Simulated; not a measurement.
# ZrCuSiP: one candidate structure, part 2 of 2

Where does ZrCuSiP go from the start given, structure listed in a database for this formula (P4/nmm, No. 129)?

DFT r2SCAN, scalar-relativistic, plane waves, PAW.

**3. Full relaxation**

Contents of input.yaml:

```yaml
crystal:
  lattice:
    - [3.593484, 0.0, 0.0]
    - [0.0, 3.593484, 0.0]
    - [0.0, 0.0, 9.526377]
  atoms:
    - { symbol: Zr, position: [0.0, 0.5, 0.771383] }
    - { symbol: Zr, position: [0.5, 0.0, 0.228617] }
    - { symbol: Si, position: [0.5, 0.5, 0.0] }
    - { symbol: Si, position: [0.0, 0.0, 0.0] }
    - { symbol: Cu, position: [0.5, 0.5, 0.5] }
    - { symbol: Cu, position: [0.0, 0.0, 0.5] }
    - { symbol: P, position: [0.0, 0.5, 0.328187] }
    - { symbol: P, position: [0.5, 0.0, 0.671813] }
basis:
  ecutwfc: 500
kpoints:
  mp_grid: { grid: [10, 10, 4] }
hamiltonian:
  xc: r2scan
scf:
  occupations: { method: gaussian, width: 0.1 }
output:
  forces: true
  stress: true
  eigenvalues: true
relax:
  adjacent_minimum: "off"
  f_tol: 0.01
  max_steps: 80
  cell: { stress_tol: 0.05 }
```

Launch:

```sh
> dft run input.yaml --threads 1 --pin off --max-ram 2560MiB --backend cpu --events-out ev --progress --plain --runs-dir out
```

The log of the run:

```text
Warning: RAYON_NUM_THREADS=1 ignored (pool sized by the plan → 1); use --threads N
Engine: dft, aarch64-unknown-linux-gnu
Pseudopotentials: kind: paw
Pseudopotential: Zr, paw, valence charge 12, recommended cutoff 500 eV (meta_gga), Zr.paw
Pseudopotential: Si, paw, valence charge 4, recommended cutoff 500 eV (meta_gga), Si.paw
Pseudopotential: Cu, paw, valence charge 19, recommended cutoff 500 eV (meta_gga), Cu.paw
Pseudopotential: P, paw, valence charge 5, recommended cutoff 500 eV (meta_gga), P.paw
Functional definition: r2SCAN
  parameter k0 = 0.174
  parameter k1 = 0.065
  parameter a1 = 4.9479
  exchange = r2scan_x(k0 = k0, k1 = k1, a1 = a1)
  correlation = r2scan_c
Crystal: 8 atoms, lattice volume = 123.015 Å³
Basis set: ecut = 500 eV, 3131 PW (Γ), exchange–correlation on 108×108×288 points (64 copies of the dense FFT grid, shifted against one another)
Bands: 48, of which v1, the nominal top of the filled ones, is band 40 counted from 1 (39 counted from 0)
Symmetry: 16 space group operations
Space group: P4/nmm (ITA 129), of the structure as read, at distance tolerance 5.0e-5 Å
k-points: 63 of 400
Non-local potential: Zr, projectors of the file, l = 0: 3, l = 1: 2, l = 2: 2, l = 3: 2
Non-local potential: Si, projectors of the file, l = 0: 2, l = 1: 2, l = 2: 2
Non-local potential: Cu, projectors of the file, l = 0: 3, l = 1: 2, l = 2: 3, l = 3: 1
Non-local potential: P, projectors of the file, l = 0: 2, l = 1: 2, l = 2: 2
PAW form: soft (Blöchl's): semilocal exchange-correlation on the pseudo side does not see the compensation charge
PAW frozen core: Zr, regenerated for the run's functional (the file was generated under x = pbe(κ = 0.804, μ = 0.2195149727645171), c = pbe(β = 0.06672455060314922))
PAW frozen core: Si, regenerated for the run's functional (the file was generated under x = pbe(κ = 0.804, μ = 0.2195149727645171), c = pbe(β = 0.06672455060314922))
PAW frozen core: Cu, regenerated for the run's functional (the file was generated under x = pbe(κ = 0.804, μ = 0.2195149727645171), c = pbe(β = 0.06672455060314922))
PAW frozen core: P, regenerated for the run's functional (the file was generated under x = pbe(κ = 0.804, μ = 0.2195149727645171), c = pbe(β = 0.06672455060314922))
PAW one-centre angular grid: Zr, 590 points (default); XC on 160 Gauss nodes
PAW one-centre angular grid: Si, 302 points (default); XC on 160 Gauss nodes
PAW one-centre angular grid: Cu, 590 points (default); XC on 160 Gauss nodes
PAW one-centre angular grid: P, 302 points (default); XC on 160 Gauss nodes
Initial density: superposition of atomic densities (neutral atoms: chi_scale 0, normalization atom), corrected by the library's trained network
Initial wavefunctions: pseudopotential atomic-orbital guess
Functional: x = r2scan, c = r2scan; τ floored in thin density (d = 2e-4 eV/Å³)
SCF iter   1: F=—  HF=-24455.213211 eV  |F-HF|=—  |Δ(HF+E_count)|=         —  Δρ=2.53e-2  dr2=6.54e-1  dr2_τ=4.00e-2  ethr=1.77e-3  ⟨swp⟩=7.1  Hψ=12418  notcnv=0
preconditioner: auto → Kerker (q_TF=auto, 2.539 Å⁻¹)  [metal: Δε(μ)=0.091 eV  Ē_g=7.384 eV  σ=0.100 eV  W_gap=0.44  n_scr=30 (ndim 8)  ℏωp=23.2 eV  f_vac=0.000  D(μ)=1.12/eV (n_scr^D=2)]
SCF iter   2: F=—  HF=-24455.344178 eV  |F-HF|=—  |Δ(HF+E_count)|=   1.31e-1  Δρ=1.62e-2  dr2=1.79e-1  dr2_τ=5.07e-3  ethr=8.17e-4  ⟨swp⟩=2.4  Hψ=5262  notcnv=0  defer=139
SCF iter   3: F=—  HF=-24455.289825 eV  |F-HF|=—  |Δ(HF+E_count)|=   5.44e-2  Δρ=6.67e-3  dr2=6.52e-2  dr2_τ=5.94e-4  ethr=2.23e-4  ⟨swp⟩=2.0  Hψ=4807  notcnv=0  defer=139
SCF iter   4: F=—  HF=-24455.283759 eV  |F-HF|=—  |Δ(HF+E_count)|=   6.07e-3  Δρ=1.27e-3  dr2=1.62e-3  dr2_τ=1.57e-4  ethr=8.15e-5  ⟨swp⟩=1.6  Hψ=3955  notcnv=0  defer=136
SCF iter   5: F=—  HF=-24455.285106 eV  |F-HF|=—  |Δ(HF+E_count)|=   1.35e-3  Δρ=7.77e-4  dr2=1.01e-3  dr2_τ=2.63e-5  ethr=2.03e-6  ⟨swp⟩=2.0  Hψ=4231  notcnv=0  defer=136
SCF iter   6: F=—  HF=-24455.285327 eV  |F-HF|=—  |Δ(HF+E_count)|=   2.22e-4  Δρ=2.82e-4  dr2=1.70e-4  dr2_τ=1.57e-6  ethr=1.26e-6  ⟨swp⟩=2.1  Hψ=4242  notcnv=0  defer=136
SCF iter   7: F=—  HF=-24455.285372 eV  |F-HF|=—  |Δ(HF+E_count)|=   4.42e-5  Δρ=1.60e-4  dr2=4.28e-5  dr2_τ=7.21e-7  ethr=2.13e-7  ⟨swp⟩=2.0  Hψ=4187  notcnv=0  defer=136
SCF iter   8: F=—  HF=-24455.285372 eV  |F-HF|=—  |Δ(HF+E_count)|=   6.17e-7  Δρ=2.37e-5  dr2=8.24e-7  dr2_τ=2.39e-8  ethr=5.35e-8  ⟨swp⟩=2.0  Hψ=4349  notcnv=0  defer=136
SCF iter   9: F=—  HF=-24455.285373 eV  |F-HF|=—  |Δ(HF+E_count)|=   8.51e-7  Δρ=1.29e-5  dr2=2.62e-7  dr2_τ=4.66e-9  ethr=1.03e-9  ⟨swp⟩=2.0  Hψ=4729  notcnv=0  defer=136
SCF iter  10: F=-24455.285373 eV  HF=-24455.285373 eV  |F-HF|=2.55e-8  |Δ(HF+E_count)|=   8.49e-9  Δρ=3.73e-6  dr2=2.83e-8  dr2_τ=1.01e-10  ethr=1.25e-10  ⟨swp⟩=10.2  Hψ=12264  notcnv=0
SCF 1 converged in 10 iterations: F = -24455.285373 eV  dr2 = 2.83e-8
relax step   1: F+E_penalty+E_count = -24455.28537307 eV  Δ(F+E_penalty+E_count) = +0.000e0 eV  max|allowed force component| = 2.870e-1 eV/Å  Δτ_max = 0.0000 Å  P = -1.708 GPa  Ω = 123.015 Å³  (10 SCF iters, dr2 threshold 1.00e-7 eV, accepted)
Crystal: 8 atoms, lattice volume = 121.863 Å³
Initial density: handed on by an earlier stage of this run
Initial wavefunctions: those handed on with the density
iter 1 solved again at ethr=9.68e-5 eV; its pass at ethr=3.10e-3 eV (dr2=7.74e-2 eV) is discarded
SCF iter   1: F=—  HF=-24455.280030 eV  |F-HF|=—  |Δ(HF+E_count)|=         —  Δρ=5.03e-3  dr2=7.73e-2  dr2_τ=3.49e-2  ethr=9.68e-5  ⟨swp⟩=1.0  Hψ=13620  notcnv=0
preconditioner: auto → Kerker (q_TF=auto, 2.543 Å⁻¹)  [metal: Δε(μ)=0.063 eV  Ē_g=7.171 eV  σ=0.100 eV  W_gap=0.34  n_scr=30 (ndim 8)  ℏωp=23.3 eV  f_vac=0.000  D(μ)=1.19/eV (n_scr^D=4)]
SCF iter   2: F=—  HF=-24455.300962 eV  |F-HF|=—  |Δ(HF+E_count)|=   2.09e-2  Δρ=4.19e-3  dr2=2.23e-2  dr2_τ=1.73e-4  ethr=9.67e-5  ⟨swp⟩=2.0  Hψ=4527  notcnv=0
SCF iter   3: F=—  HF=-24455.297382 eV  |F-HF|=—  |Δ(HF+E_count)|=   3.58e-3  Δρ=1.31e-3  dr2=2.19e-2  dr2_τ=2.62e-5  ethr=2.78e-5  ⟨swp⟩=2.0  Hψ=4278  notcnv=0
SCF iter   4: F=—  HF=-24455.295834 eV  |F-HF|=—  |Δ(HF+E_count)|=   1.55e-3  Δρ=5.27e-4  dr2=5.53e-3  dr2_τ=6.81e-6  ethr=2.74e-5  ⟨swp⟩=1.0  Hψ=3154  notcnv=0
SCF iter   5: F=—  HF=-24455.295347 eV  |F-HF|=—  |Δ(HF+E_count)|=   4.87e-4  Δρ=2.09e-4  dr2=6.64e-4  dr2_τ=4.45e-6  ethr=6.91e-6  ⟨swp⟩=1.2  Hψ=3377  notcnv=0
SCF iter   6: F=—  HF=-24455.295286 eV  |F-HF|=—  |Δ(HF+E_count)|=   6.11e-5  Δρ=1.43e-4  dr2=4.21e-5  dr2_τ=4.23e-7  ethr=8.29e-7  ⟨swp⟩=2.0  Hψ=3385  notcnv=0
SCF iter   7: F=—  HF=-24455.295293 eV  |F-HF|=—  |Δ(HF+E_count)|=   7.16e-6  Δρ=4.28e-5  dr2=2.06e-6  dr2_τ=6.82e-8  ethr=5.26e-8  ⟨swp⟩=2.0  Hψ=4128  notcnv=0
SCF iter   8: F=—  HF=-24455.295294 eV  |F-HF|=—  |Δ(HF+E_count)|=   1.00e-6  Δρ=2.87e-5  dr2=8.06e-7  dr2_τ=3.24e-9  ethr=1.00e-9  ⟨swp⟩=8.7  Hψ=13133  notcnv=0
SCF iter   9: F=-24455.295294 eV  HF=-24455.295294 eV  |F-HF|=6.00e-9  |Δ(HF+E_count)|=   2.63e-8  Δρ=4.06e-6  dr2=2.09e-8  dr2_τ=5.19e-10  ethr=1.00e-9  ⟨swp⟩=3.9  Hψ=8854  notcnv=0
SCF 2 converged in 9 iterations: F = -24455.295294 eV  dr2 = 2.09e-8
relax step   2: F+E_penalty+E_count = -24455.29529371 eV  Δ(F+E_penalty+E_count) = -9.921e-3 eV  max|allowed force component| = 1.858e-1 eV/Å  Δτ_max = 0.0157 Å  P = -0.083 GPa  Ω = 121.863 Å³  energy of the carried Pulay correction = +4.402e-4 eV  (9 SCF iters, dr2 threshold 8.00e-7 eV, accepted)
Crystal: 8 atoms, lattice volume = 121.487 Å³
iter 1 solved again at ethr=1.55e-5 eV; its pass at ethr=3.10e-3 eV (dr2=1.24e-2 eV) is discarded
SCF iter   1: F=—  HF=-24455.277034 eV  |F-HF|=—  |Δ(HF+E_count)|=         —  Δρ=2.31e-3  dr2=1.20e-2  dr2_τ=4.81e-2  ethr=1.55e-5  ⟨swp⟩=1.8  Hψ=11508  notcnv=0
preconditioner: auto → Kerker (q_TF=auto, 2.545 Å⁻¹)  [metal: Δε(μ)=0.055 eV  Ē_g=7.260 eV  σ=0.100 eV  W_gap=0.29  n_scr=30 (ndim 8)  ℏωp=23.3 eV  f_vac=0.000  D(μ)=1.14/eV (n_scr^D=2)]
SCF iter   2: F=—  HF=-24455.301366 eV  |F-HF|=—  |Δ(HF+E_count)|=   2.43e-2  Δρ=1.64e-3  dr2=9.74e-3  dr2_τ=5.26e-5  ethr=1.50e-5  ⟨swp⟩=2.0  Hψ=5055  notcnv=0
SCF iter   3: F=—  HF=-24455.300820 eV  |F-HF|=—  |Δ(HF+E_count)|=   5.46e-4  Δρ=9.12e-4  dr2=4.36e-3  dr2_τ=1.19e-5  ethr=1.22e-5  ⟨swp⟩=2.0  Hψ=3571  notcnv=0
SCF iter   4: F=—  HF=-24455.300346 eV  |F-HF|=—  |Δ(HF+E_count)|=   4.74e-4  Δρ=3.74e-4  dr2=1.23e-3  dr2_τ=5.57e-6  ethr=5.45e-6  ⟨swp⟩=2.3  Hψ=3864  notcnv=0
SCF iter   5: F=—  HF=-24455.300238 eV  |F-HF|=—  |Δ(HF+E_count)|=   1.08e-4  Δρ=1.97e-4  dr2=2.16e-4  dr2_τ=1.65e-6  ethr=1.54e-6  ⟨swp⟩=1.6  Hψ=3106  notcnv=0
SCF iter   6: F=—  HF=-24455.300241 eV  |F-HF|=—  |Δ(HF+E_count)|=   2.90e-6  Δρ=1.07e-4  dr2=1.12e-5  dr2_τ=2.33e-7  ethr=2.70e-7  ⟨swp⟩=1.9  Hψ=3393  notcnv=0
SCF iter   7: F=—  HF=-24455.300243 eV  |F-HF|=—  |Δ(HF+E_count)|=   2.33e-6  Δρ=2.37e-5  dr2=1.21e-6  dr2_τ=2.00e-8  ethr=1.40e-8  ⟨swp⟩=2.0  Hψ=4469  notcnv=0
SCF iter   8: F=-24455.300243 eV  HF=-24455.300243 eV  |F-HF|=7.43e-8  |Δ(HF+E_count)|=   2.84e-7  Δρ=1.56e-5  dr2=1.95e-7  dr2_τ=2.86e-9  ethr=1.00e-9  ⟨swp⟩=6.1  Hψ=12032  notcnv=0
SCF 3 converged in 8 iterations: F = -24455.300243 eV  dr2 = 1.95e-7
relax step   3: F+E_penalty+E_count = -24455.30024325 eV  Δ(F+E_penalty+E_count) = -4.950e-3 eV  max|allowed force component| = 6.083e-2 eV/Å  Δτ_max = 0.0198 Å  P = +0.275 GPa  Ω = 121.487 Å³  energy of the carried Pulay correction = +5.848e-4 eV  (8 SCF iters, dr2 threshold 8.00e-7 eV, accepted)
[... 12 lines left out ...]
relax step   4: F+E_penalty+E_count = -24455.30067808 eV  Δ(F+E_penalty+E_count) = -4.348e-4 eV  max|allowed force component| = 8.212e-3 eV/Å  Δτ_max = 0.0036 Å  P = +0.050 GPa  Ω = 121.693 Å³  energy of the carried Pulay correction = +5.055e-4 eV  (7 SCF iters, dr2 threshold 3.58e-7 eV, accepted)
[... 10 lines left out ...]
relax step   5: F+E_penalty+E_count = -24455.30074732 eV  Δ(F+E_penalty+E_count) = -6.924e-5 eV  max|allowed force component| = 8.501e-4 eV/Å  Δτ_max = 0.0005 Å  P = -0.004 GPa  Ω = 121.748 Å³  energy of the carried Pulay correction = +4.846e-4 eV  (6 SCF iters, dr2 threshold 9.96e-8 eV, accepted)
Initial wavefunctions: pseudopotential atomic-orbital guess (no wavefunctions were taken with the density)
iter 1 solved again at ethr=3.18e-7 eV; its pass at ethr=3.10e-3 eV (dr2=2.55e-4 eV) is discarded
SCF iter   1: F=—  HF=-24455.300272 eV  |F-HF|=—  |Δ(HF+E_count)|=         —  Δρ=2.04e-5  dr2=1.00e-7  dr2_τ=5.26e-7  ethr=3.18e-7  ⟨swp⟩=3.1  Hψ=20107  notcnv=0
eigensolver tolerance schedule: the retry pair's looser diagonalisation over-reported the residual by 2537.06 of it (diagonalisation noise at 0.35 of the residual, at the tolerance the schedule requests for it); recorded, not acted on — ethr = c·dr2/N_el stays at c = 1.0e-1
preconditioner: auto → Kerker (q_TF=auto, 2.544 Å⁻¹)  [metal: Δε(μ)=0.070 eV  Ē_g=7.250 eV  σ=0.100 eV  W_gap=0.38  n_scr=30 (ndim 8)  ℏωp=23.3 eV  f_vac=0.000  D(μ)=1.13/eV (n_scr^D=2)]
SCF iter   2: F=—  HF=-24455.300277 eV  |F-HF|=—  |Δ(HF+E_count)|=   5.23e-6  Δρ=2.11e-5  dr2=2.62e-7  dr2_τ=2.56e-8  ethr=1.25e-10  ⟨swp⟩=3.0  Hψ=6581  notcnv=0
SCF iter   3: F=—  HF=-24455.300277 eV  |F-HF|=—  |Δ(HF+E_count)|=   4.56e-8  Δρ=1.21e-5  dr2=1.20e-7  dr2_τ=9.08e-9  ethr=1.25e-10  ⟨swp⟩=2.0  Hψ=5547  notcnv=0
SCF iter   4: F=—  HF=-24455.300277 eV  |F-HF|=—  |Δ(HF+E_count)|=   2.26e-8  Δρ=1.68e-6  dr2=4.77e-9  dr2_τ=4.16e-10  ethr=1.25e-10  ⟨swp⟩=2.1  Hψ=4319  notcnv=0
SCF iter   5: F=—  HF=-24455.300277 eV  |F-HF|=—  |Δ(HF+E_count)|=   2.64e-9  Δρ=1.76e-6  dr2=5.29e-9  dr2_τ=7.56e-11  ethr=5.96e-12  ⟨swp⟩=2.0  Hψ=3967  notcnv=0
SCF iter   6: F=—  HF=-24455.300277 eV  |F-HF|=—  |Δ(HF+E_count)|=  2.04e-10  Δρ=3.32e-7  dr2=6.18e-10  dr2_τ=2.22e-11  ethr=5.96e-12  ⟨swp⟩=2.4  Hψ=4253  notcnv=0
SCF iter   7: F=-24455.300277 eV  HF=-24455.300277 eV  |F-HF|=2.91e-11  |Δ(HF+E_count)|=  3.64e-12  Δρ=2.30e-7  dr2=5.54e-11  dr2_τ=8.27e-12  ethr=1.00e-12  ⟨swp⟩=3.5  Hψ=11014  notcnv=0
SCF 6 converged in 7 iterations: F = -24455.300277 eV  dr2 = 5.54e-11
relax step   6: F+E_penalty+E_count = -24455.30027744 eV  Δ(F+E_penalty+E_count) = +4.699e-4 eV  max|allowed force component| = 8.389e-4 eV/Å  Δτ_max = 0.0000 Å  P = -0.006 GPa  Ω = 121.748 Å³  stress off target by 6.10e-3 GPa  SCF on the basis re-selected at this cell (its energy is not comparable with the rows above)  (7 SCF iters)
basis re-selected at this cell: Δ(F+E_penalty+E_count) = +4.699e-4 eV, ΔP = -0.002 GPa vs the last step (what re-selecting the basis moved, of the pressure what is left beyond the Pulay correction that the steps carried, after the strain that the cell walked since its last selection, with what the two solves' SCF thresholds leave and, on support functions, any second-order correction that the steps lacked; it is no measure of the basis error at this ecutwfc). This SCF's stress stands 6.10e-3 GPa from its target on what of the cell is left free (relax.cell.stress_tol is 5.00e-2 GPa) and its largest allowed force component is 8.39e-4 eV/Å (relax.f_tol is 1.00e-2 eV/Å): within both
SCF converged after 7 iterations
Free energy (F): -24455.300277 eV
Harris-Foulkes:  -24455.300277 eV  (|F-HF|=2.91e-11)
Internal energy: -24455.294627 eV  (E = F + TS)
E sigma→0 (E₀):  -24455.297452 eV
Entropy (-TS):   -0.005651 eV (-0.706 meV/atom)
Fermi energy:    14.045304 eV
--- Per-component energies (eV) ---
  E_band       = -1002.912418
  E_kinetic    = 1495.328519
  E_local      = -17527.973691  (includes V_loc(G=0)·N_el)
  E_nonlocal   = 1066.210222
  E_hartree    = 7994.554132
  E_xc         = -705.911713
  E_vxc        = -911.096314  (∫ρ·V_xc dr)
  E_paw        = -11489.923635  (= ΣΔE_a)
  E_vpaw       = -1167.136046  (= ΣTr[D̂ρ^β])
  E_aug_tail   = 0.000338  (compensation charges beyond the density's cutoff)
  E_vtau       = 52.647013  (kinetic-family band-sum trace: ∫τ·v_τ [+ j·A + Jᵃ·Aᵃ] dr)
  E_ewald      = -5286.312548
  E_core_change = -1.266250  (= ΣΔE_core)
  E_smearing   = -0.005651  (= −TS)
  E_closure    = 0.000000  (closes the sum)
  Σ components = -24455.300277   (vs F -24455.300277, Δ=0.00e0)
--- Forces (eV/Å), atoms counted from 1 ---
  atom   1  Zr     0.00000000     0.00000000     0.00083211
  atom   2  Zr    -0.00000000     0.00000000    -0.00083211
  atom   3  Si    -0.00000000     0.00000000     0.00000000
  atom   4  Si     0.00000000     0.00000000    -0.00000000
  atom   5  Cu    -0.00000000     0.00000000     0.00000000
  atom   6  Cu    -0.00000000     0.00000000    -0.00000000
  atom   7  P     -0.00000000     0.00000000    -0.00083889
  atom   8  P      0.00000000     0.00000000     0.00083889
  max |Σ_I F_I| component: 2.07e-17 eV/Å
--- Stress (GPa, compression-positive) ---
       -0.005224       0.000000       0.000000
        0.000000      -0.005224       0.000000
        0.000000       0.000000      -0.006102
  P = ⅓ Tr σ = -0.0055 GPa (-0.055 kbar)
--- Band table (eV; the first three rows and the last of 63) ---
  k-point 0: bands = ["-103.3950", "-103.3843", "-59.2429", "-59.2383", "-59.2383", "-59.2308", "-59.1788", "-59.1788", "-36.7698", "-36.7694", "-14.2433", "-14.2216", "-14.0540", "-14.0540", "-14.0529", "-14.0529", "0.2630", "1.5398", "2.0003", "6.8923", "7.6381", "8.6786", "8.6786", "9.0243", "9.6531", "9.9227", "10.0373", "10.1809", "10.1809", "11.0260", "11.0836", "11.0836", "11.3680", "11.5442", "11.7117", "11.7848", "11.8435", "11.8435", "13.5674", "13.5674", "15.2607", "15.9136", "15.9639", "16.0365", "16.0365", "16.1360", "16.8114", "17.3992"]
  k-point 1: bands = ["-103.3950", "-103.3843", "-59.2429", "-59.2383", "-59.2383", "-59.2308", "-59.1788", "-59.1788", "-36.7698", "-36.7695", "-14.2418", "-14.2231", "-14.0540", "-14.0540", "-14.0528", "-14.0528", "0.3244", "1.2727", "2.2439", "6.6352", "7.8897", "8.6757", "8.6757", "9.0244", "9.5801", "9.9560", "10.1844", "10.1844", "10.2853", "11.0190", "11.1343", "11.1687", "11.1687", "11.4644", "11.5442", "11.7017", "11.7017", "12.0507", "13.6496", "13.6496", "15.1665", "15.6095", "15.8932", "15.9850", "16.0312", "16.0312", "17.1573", "17.6705"]
  k-point 2: bands = ["-103.3950", "-103.3843", "-59.2429", "-59.2383", "-59.2383", "-59.2308", "-59.1788", "-59.1788", "-36.7698", "-36.7695", "-14.2399", "-14.2250", "-14.0540", "-14.0540", "-14.0528", "-14.0528", "0.4066", "1.0683", "2.4058", "6.4495", "8.0678", "8.6728", "8.6728", "9.0243", "9.5301", "9.9946", "10.1877", "10.1877", "10.7129", "10.9508", "11.0157", "11.0441", "11.3511", "11.3511", "11.4681", "11.4681", "11.5442", "12.2341", "13.7271", "13.7271", "15.0677", "15.3353", "15.8796", "15.9993", "16.0252", "16.0252", "17.0464", "18.1961"]
  k-point 62: bands = ["-103.3896", "-103.3896", "-59.2448", "-59.2448", "-59.2368", "-59.2368", "-59.1736", "-59.1736", "-36.7416", "-36.7416", "-14.2489", "-14.2489", "-14.2461", "-14.2461", "-14.1684", "-14.1684", "2.4505", "2.4505", "6.5663", "6.5663", "7.0072", "7.0072", "7.7515", "7.7515", "8.9628", "8.9628", "9.0647", "9.0647", "9.4631", "9.4631", "10.3127", "10.3127", "10.4620", "10.4620", "10.6977", "10.6977", "11.8279", "11.8279", "11.9998", "11.9998", "15.0679", "15.0679", "17.3047", "17.3047", "17.7976", "17.7976", "17.8286", "17.8286"]
--- Relaxed structure (5 steps of the walk, 5 accepted, 1 SCFs on fresh bases) ---
  F+E_penalty+E_count = -24455.30027744 eV   max|allowed force component| = 8.389e-4 eV/Å   (the final SCF, on the basis selected at the relaxed cell)
  cell:  # Å, volume = 121.7475 Å³
    - [3.577950945602924, 3.0440459068506034e-34, 0.0]
    - [3.0440459068506034e-34, 3.577950945602924, 0.0]
    - [0.0, 0.0, 9.510235880290098]
  atoms:
    - { symbol: Zr, position: [6.30684068270616e-36, 0.5, 0.77129180860972] }
    - { symbol: Zr, position: [0.5, -6.804060487566882e-37, 0.22870819139028017] }
    - { symbol: Si, position: [0.5, 0.5, -8.086725706476811e-35] }
    - { symbol: Si, position: [-9.394837365524961e-36, 9.94439609721305e-37, -4.0433628532384057e-35] }
    - { symbol: Cu, position: [0.5, 0.5, 0.5000000000000001] }
    - { symbol: Cu, position: [4.841350731537932e-36, 1.570167804823113e-37, 0.5000000000000001] }
    - { symbol: P, position: [-1.8580319023740287e-36, 0.5, 0.3310005226733995] }
    - { symbol: P, position: [0.5, 1.570167804823028e-37, 0.6689994773266007] }
```

Run time: 6.9 min. Hardware: 1 thread of Arm Neoverse V1, shared host; peak memory 0.86 GiB.

The steps of the relaxation:

| step | E - E(step 1) (eV/cell) | largest force component (eV/Å) | pressure (GPa) | volume (Å³) |
| --- | --- | --- | --- | --- |
| 1 | 0.0000 | 0.2870 | -1.71 | 123.02 |
| 2 | -0.0099 | 0.1858 | -0.08 | 121.86 |
| 3 | -0.0149 | 0.0608 | 0.27 | 121.49 |
| 4 | -0.0153 | 0.0082 | 0.05 | 121.69 |
| 5 | -0.0154 | 0.0008 | 0.00 | 121.75 |
| 6 | -0.0149 | 0.0008 | -0.01 | 121.75 |

Step 1 is the start. Step 6 repeats the geometry before it on a plane-wave basis chosen anew for that cell, so its energy need not be comparable with the rows above.

|  | before | after | change |
| --- | --- | --- | --- |
| a (Å) | 3.593 | 3.578 | -0.4 % |
| b (Å) | 3.593 | 3.578 | -0.4 % |
| c (Å) | 9.526 | 9.510 | -0.2 % |
| volume (Å³/atom) | 15.38 | 15.22 | -1.0 % |
| shortest distance (Å) | 2.430 | 2.405 | -1.1 % |
| space group (0.01 Å) | P4/nmm | P4/nmm | same |

The run keeps the 16 symmetry operations of the start, so it could not have lowered the symmetry.

**4. Results**

The summary covers parts 1 to 2. Changes of volume or cell count from the first structure of part 1.

Formation energies count from the elements, computed with the same settings in runs not shown here.

| quantity | value |
| --- | --- |
| cell | a = 3.578 Å, b = 3.578 Å, c = 9.510 Å, α = 90.00°, β = 90.00°, γ = 90.00° |
| space group | P4/nmm (No. 129) |
| volume | 15.22 Å³/atom |
| gap on the mesh | none (metal) |
| formation energy from the elements | -0.790 eV/atom |

In words: The space group stayed P4/nmm, and from the first guess the volume went from 15.38 to 15.22 Å³/atom. With -0.79 eV/atom it lies under the elements, which doesn't yet make it stable against other compounds of them.
